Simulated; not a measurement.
# TiSi₂: a line through a two-coordinate scan

Aim: follow the energy of TiSi2 (Cmcm, No. 63; 6 atoms in the cell) along one coordinate, volume per atom, with the other held at stretch along b over the lengths across it = 0.923.

Computed with an electronic-structure code (DFT PBE, scalar-relativistic, plane waves, PAW, unless a step's input says otherwise).

17 further runs of the same task are left out: 1 that didn't finish, 16 set aside as unsound or not needed.

## Step 1: Starting point

The structure is orthorhombic, space group Cmcm (No. 63). The conventional cell has a = 3.547 Å, b = 13.561 Å, c = 3.579 Å, α = 90.00°, β = 90.00°, γ = 90.00°. Around Ti (site symmetry m2m) lie 10 Si at 2.59 to 2.83 Å. Around Si (site symmetry m2m) lie 2 Si at 2.40 Å and 6 Ti at 2.59 to 2.83 Å. Around Si (site symmetry m2m) lie 4 Si at 2.52 Å and 4 Ti at 2.67 to 2.68 Å.

Structure file:

```cif
data_structure
_symmetry_space_group_name_H-M 'Cmcm'
_symmetry_Int_Tables_number 63
_cell_length_a 3.5473
_cell_length_b 13.5615
_cell_length_c 3.5790
_cell_angle_alpha 90.000
_cell_angle_beta 90.000
_cell_angle_gamma 90.000
_cell_volume 172.17
loop_
_atom_site_label
_atom_site_type_symbol
_atom_site_symmetry_multiplicity
_atom_site_Wyckoff_symbol
_atom_site_fract_x
_atom_site_fract_y
_atom_site_fract_z
_atom_site_occupancy
Ti1 Ti 4 c 0.50000 0.60319 0.75000 1
Si1 Si 4 c 0.50000 0.94086 0.75000 1
Si2 Si 4 c 0.00000 0.75017 0.75000 1
```

It goes back to an entry of the Materials Project, which need not be the stable form.

This cell was relaxed beforehand with the same method: volume 14.35 Å³/atom, gap on the mesh none (metal).

## Step 2: What is varied

The energy is mapped over volume and the cell's shape.

- volume per atom: 7 values from 13.200 to 15.496 Å³
- stretch along b over the lengths across it, relative to the relaxed cell: 7 values from 0.923 to 1.083

Nothing else is relaxed (fractional coordinates fixed). Energies count from the relaxed crystal. Points are written as (first, second).

## Step 3: Point (13.200 Å³, 0.923)

input.yaml reads:

```yaml
crystal:
  lattice:
    - [1.7717262363, -6.2518326029, 0.0]
    - [1.7717262363, 6.2518326029, 0.0]
    - [0.0, 0.0, 3.5751249799]
  atoms:
    - { symbol: Ti, position: [0.8968075258, 0.1031924742, 0.75] }
    - { symbol: Ti, position: [0.1031924742, 0.8968075258, 0.25] }
    - { symbol: Si, position: [0.5591373591, 0.4408626409, 0.75] }
    - { symbol: Si, position: [0.4408626409, 0.5591373591, 0.25] }
    - { symbol: Si, position: [0.2498287182, 0.7501712818, 0.75] }
    - { symbol: Si, position: [0.7501712818, 0.2498287182, 0.25] }
basis:
  ecutwfc: 520.0
kpoints:
  mp_grid: { grid: [12, 12, 12] }
hamiltonian:
  xc: pbe
  pseudopotentials: { kind: paw, paw: { folder: soft_1 } }
scf:
  occupations: { method: gaussian, width: 0.15 }
output:
  forces: true
  stress: true
  eigenvalues: true
```

Started as:

```
$ dft run input.yaml --threads 4 --pin off --max-ram 8192MiB --backend cpu --events-out ev --progress --plain --runs-dir out
```

The log of the run, shortened:

```text
Warning: RAYON_NUM_THREADS=4 ignored (pool sized by the plan → 4); use --threads N
[...]
Pseudopotentials: kind: paw
Pseudopotential: Ti, paw, valence charge 12, recommended cutoff 420 eV (normal), <dir>
Pseudopotential: Si, paw, valence charge 4, recommended cutoff 420 eV (normal), <dir>
Functional definition: PBE
[...]
Crystal: 6 atoms, lattice volume = 79.200 Å³
Basis set: ecut = 520 eV, 2141 PW (Γ), exchange–correlation on 100×100×54 points (8 copies of the dense FFT grid, shifted against one another)
Bands: 26, of which v1, the nominal top of the filled ones, is band 20 counted from 1 (19 counted from 0)
Symmetry: 8 space group operations
Space group: Cmcm (ITA 63), of the structure as read, at distance tolerance 4.3e-5 Å
k-points: 301 of 1728
[...]
SCF iter   1: F=—  HF=-7546.134899 eV  |F-HF|=—  |Δ(HF+E_count)|=         —  Δρ=3.96e-2  dr2=2.37e0  ethr=3.10e-3  ⟨swp⟩=6.3  Hψ=37056  notcnv=0
[...]
SCF iter   7: F=-7545.503216 eV  HF=-7545.503216 eV  |F-HF|=3.00e-8  |Δ(HF+E_count)|=   3.84e-7  Δρ=1.08e-5  dr2=4.91e-8  ethr=2.50e-10  ⟨swp⟩=9.7  Hψ=38624  notcnv=0
[...]
SCF converged after 7 iterations
Free energy (F): -7545.503216 eV
[...]
E sigma→0 (E₀):  -7545.493924 eV
Entropy (-TS):   -0.018584 eV (-3.097 meV/atom)
Fermi energy:    14.014863 eV
[...]
--- Forces (eV/Å), atoms counted from 1 ---
  atom   1  Ti     0.00000000    -1.04934401     0.00000000
  atom   2  Ti     0.00000000     1.04934401     0.00000000
  atom   3  Si     0.00000000    -0.73045137     0.00000000
  atom   4  Si     0.00000000     0.73045137     0.00000000
  atom   5  Si     0.00000000     0.06886341     0.00000000
  atom   6  Si     0.00000000    -0.06886341     0.00000000
[...]
--- Stress (GPa, compression-positive) ---
        5.810191       0.000000       0.000000
        0.000000      25.148278       0.000000
        0.000000       0.000000       7.362094
  P = ⅓ Tr σ = 12.7735 GPa (127.735 kbar)
--- Band table (eV; the first three rows and the last of 301) ---
  k-point 0: bands = ["-42.5227", "-42.5042", "-18.9093", "-18.9056", "-18.8966", "-18.8733", "-18.8538", "-18.7655", "0.4923", "3.3185", "5.2294", "10.0455", "10.5319", "10.6767", "11.0100", "11.3102", "11.5692", "12.2348", "12.6288", "14.3550", "14.8316", "14.9168", "15.0109", [...]
[...]
```

Run time: 16 s. Hardware: 4 threads of Arm Neoverse V1, shared host; peak memory 0.83 GiB.

That is 80 meV/atom from the zero.

## Step 4: The run at (13.583 Å³, 0.923)

input.yaml, as its differences from that of step 3:

```diff
@@ -2,5 +2,5 @@
   lattice:
-    - [1.7717262363, -6.2518326029, 0.0]
-    - [1.7717262363, 6.2518326029, 0.0]
-    - [0.0, 0.0, 3.5751249799]
+    - [1.7886987613, -6.3117229983, 0.0]
+    - [1.7886987613, 6.3117229983, 0.0]
+    - [0.0, 0.0, 3.6093734415]
   atoms:
```

Started as:

```
$ dft run input.yaml --threads 4 --pin off --max-ram 8192MiB --backend cpu --events-out ev --progress --plain --runs-dir out
```

The log of the run, shortened:

```text
[...]
SCF converged after 7 iterations
Free energy (F): -7545.648666 eV
[...]
E sigma→0 (E₀):  -7545.638954 eV
Entropy (-TS):   -0.019423 eV (-3.237 meV/atom)
Fermi energy:    13.567781 eV
[...]
--- Forces (eV/Å), atoms counted from 1 ---
  atom   1  Ti     0.00000000    -0.90026348    -0.00000000
  atom   2  Ti    -0.00000000     0.90026348     0.00000000
  atom   3  Si    -0.00000000    -0.58839566    -0.00000000
  atom   4  Si     0.00000000     0.58839566     0.00000000
  atom   5  Si     0.00000000     0.06146488     0.00000000
  atom   6  Si    -0.00000000    -0.06146488    -0.00000000
[...]
--- Stress (GPa, compression-positive) ---
        1.182928      -0.000000       0.000000
       -0.000000      19.619973      -0.000000
        0.000000      -0.000000       2.092919
  P = ⅓ Tr σ = 7.6319 GPa (76.319 kbar)
--- Band table (eV; the first three rows and the last of 301) ---
  k-point 0: bands = ["-43.0512", "-43.0350", "-19.4212", "-19.4158", "-19.4132", "-19.3924", "-19.3746", "-19.2872", "0.2446", "2.9833", "4.9230", "9.6519", "10.1547", "10.2971", "10.6025", "10.9566", "11.1573", "11.8393", "12.1611", "13.9058", "14.3637", "14.4339", "14.4520", "14.7079", [...]
[...]
```

It took 16 s on 4 threads of Arm Neoverse V1, shared host; peak memory 0.85 GiB.

On the map this point reads 56 meV/atom.

## Step 5: Variant: mp_grid.grid [4, 4, 4], ecutwfc left out

input.yaml, as its differences from that of step 4:

```diff
@@ -12,6 +12,4 @@
     - { symbol: Si, position: [0.7501712818, 0.2498287182, 0.25] }
-basis:
-  ecutwfc: 520.0
 kpoints:
-  mp_grid: { grid: [12, 12, 12] }
+  mp_grid: { grid: [4, 4, 4] }
 hamiltonian:
@@ -23,3 +21,3 @@
   forces: true
+  eigenvalues: true
   stress: true
-  eigenvalues: true
```

Started as:

```
$ dft run input.yaml --threads 4 --pin off --max-ram 8192MiB --backend cpu --events-out ev --progress --plain --runs-dir out
```

The log of the run, shortened:

```text
Warning: RAYON_NUM_THREADS=4 ignored (pool sized by the plan → 4); use --threads N
[...]
Pseudopotentials: kind: paw
Pseudopotential: Ti, paw, valence charge 12, recommended cutoff 420 eV (normal), <dir>
Pseudopotential: Si, paw, valence charge 4, recommended cutoff 420 eV (normal), <dir>
Functional definition: PBE
[...]
Crystal: 6 atoms, lattice volume = 81.498 Å³
Basis set: ecut = 420 eV, 1585 PW (Γ), exchange–correlation on 90×90×50 points (8 copies of the dense FFT grid, shifted against one another)
Bands: 26, of which v1, the nominal top of the filled ones, is band 20 counted from 1 (19 counted from 0)
Symmetry: 8 space group operations
Space group: Cmcm (ITA 63), of the structure as read, at distance tolerance 4.3e-5 Å
k-points: 21 of 64
[...]
SCF iter   1: F=—  HF=-7546.250741 eV  |F-HF|=—  |Δ(HF+E_count)|=         —  Δρ=3.82e-2  dr2=2.22e0  ethr=3.10e-3  ⟨swp⟩=6.1  Hψ=2535  notcnv=0
[...]
SCF iter   7: F=-7545.662597 eV  HF=-7545.662597 eV  |F-HF|=3.16e-8  |Δ(HF+E_count)|=   4.12e-7  Δρ=1.06e-5  dr2=4.66e-8  ethr=2.50e-10  ⟨swp⟩=6.2  Hψ=2664  notcnv=0
[...]
SCF converged after 7 iterations
Free energy (F): -7545.662597 eV
[...]
E sigma→0 (E₀):  -7545.654488 eV
Entropy (-TS):   -0.016217 eV (-2.703 meV/atom)
Fermi energy:    13.609668 eV
[...]
--- Forces (eV/Å), atoms counted from 1 ---
  atom   1  Ti     0.00000000    -0.89485602    -0.00000000
  atom   2  Ti    -0.00000000     0.89485602     0.00000000
  atom   3  Si    -0.00000000    -0.59216807    -0.00000000
  atom   4  Si     0.00000000     0.59216807     0.00000000
  atom   5  Si     0.00000000     0.06521924     0.00000000
  atom   6  Si    -0.00000000    -0.06521924    -0.00000000
[...]
--- Stress (GPa, compression-positive) ---
        0.645482      -0.000000      -0.000000
       -0.000000      19.253983      -0.000000
       -0.000000      -0.000000       3.245971
  P = ⅓ Tr σ = 7.7151 GPa (77.151 kbar)
--- Band table (eV; the first three rows and the last of 21) ---
[... band rows left out ...]
[...]
```

Run time: 1.1 s. Hardware: 4 threads of Arm Neoverse V1, shared host; peak memory 0.34 GiB.

| run | ending | energy change | pressure (GPa) | gap (eV) | force (eV/Å) | cycles | time |
| --- | --- | --- | --- | --- | --- | --- | --- |
| step 4 | converged | 0 | 7.6 | 0.00 | 0.90 | 7 | 16 s |
| variant | converged | -2.3 meV/atom | 7.7 | 0.00 | 0.89 | 7 | 1.1 s |

Changing the k-point mesh and cutoff moves the energy by -2.3 meV/atom. More than one kind of setting changed, and this run alone doesn't tell their shares apart. Cost: 1.1 s against 16 s.

## Step 6: Grid point (13.965 Å³, 0.923)

input.yaml, as its differences from that of step 4:

```diff
@@ -2,5 +2,5 @@
   lattice:
-    - [1.7886987613, -6.3117229983, 0.0]
-    - [1.7886987613, 6.3117229983, 0.0]
-    - [0.0, 0.0, 3.6093734415]
+    - [1.805312071, -6.3703458425, 0.0]
+    - [1.805312071, 6.3703458425, 0.0]
+    - [0.0, 0.0, 3.642897051]
   atoms:
```

Started as:

```
$ dft run input.yaml --threads 4 --pin off --max-ram 8192MiB --backend cpu --events-out ev --progress --plain --runs-dir out
```

The log of the run, shortened:

```text
Warning: RAYON_NUM_THREADS=4 ignored (pool sized by the plan → 4); use --threads N
[...]
Pseudopotentials: kind: paw
Pseudopotential: Ti, paw, valence charge 12, recommended cutoff 420 eV (normal), <dir>
Pseudopotential: Si, paw, valence charge 4, recommended cutoff 420 eV (normal), <dir>
Functional definition: PBE
[...]
Crystal: 6 atoms, lattice volume = 83.790 Å³
Basis set: ecut = 520 eV, 2261 PW (Γ), exchange–correlation on 100×100×60 points (8 copies of the dense FFT grid, shifted against one another)
Bands: 26, of which v1, the nominal top of the filled ones, is band 20 counted from 1 (19 counted from 0)
Symmetry: 8 space group operations
Space group: Cmcm (ITA 63), of the structure as read, at distance tolerance 4.4e-5 Å
k-points: 301 of 1728
[...]
SCF iter   1: F=—  HF=-7546.295409 eV  |F-HF|=—  |Δ(HF+E_count)|=         —  Δρ=3.73e-2  dr2=2.20e0  ethr=3.10e-3  ⟨swp⟩=6.2  Hψ=36463  notcnv=0
[...]
SCF iter   7: F=-7545.725336 eV  HF=-7545.725336 eV  |F-HF|=3.75e-8  |Δ(HF+E_count)|=   4.78e-7  Δρ=1.15e-5  dr2=5.61e-8  ethr=2.50e-10  ⟨swp⟩=7.3  Hψ=40052  notcnv=0
[...]
SCF converged after 7 iterations
Free energy (F): -7545.725336 eV
[...]
E sigma→0 (E₀):  -7545.715187 eV
Entropy (-TS):   -0.020299 eV (-3.383 meV/atom)
Fermi energy:    13.141589 eV
[...]
--- Forces (eV/Å), atoms counted from 1 ---
  atom   1  Ti     0.00000000    -0.76370307     0.00000000
  atom   2  Ti     0.00000000     0.76370307     0.00000000
  atom   3  Si     0.00000000    -0.46402870     0.00000000
  atom   4  Si     0.00000000     0.46402870     0.00000000
  atom   5  Si     0.00000000     0.05453225     0.00000000
  atom   6  Si     0.00000000    -0.05453225     0.00000000
[...]
--- Stress (GPa, compression-positive) ---
       -2.779715       0.000000       0.000000
        0.000000      14.795355       0.000000
        0.000000       0.000000      -2.434456
  P = ⅓ Tr σ = 3.1937 GPa (31.937 kbar)
--- Band table (eV; the first three rows and the last of 301) ---
[... band rows left out ...]
[...]
```

Wall time 17 s (4 threads of Arm Neoverse V1, shared host); peak memory 0.85 GiB.

On the map this point reads 43 meV/atom.

[end of part 1 of 2]
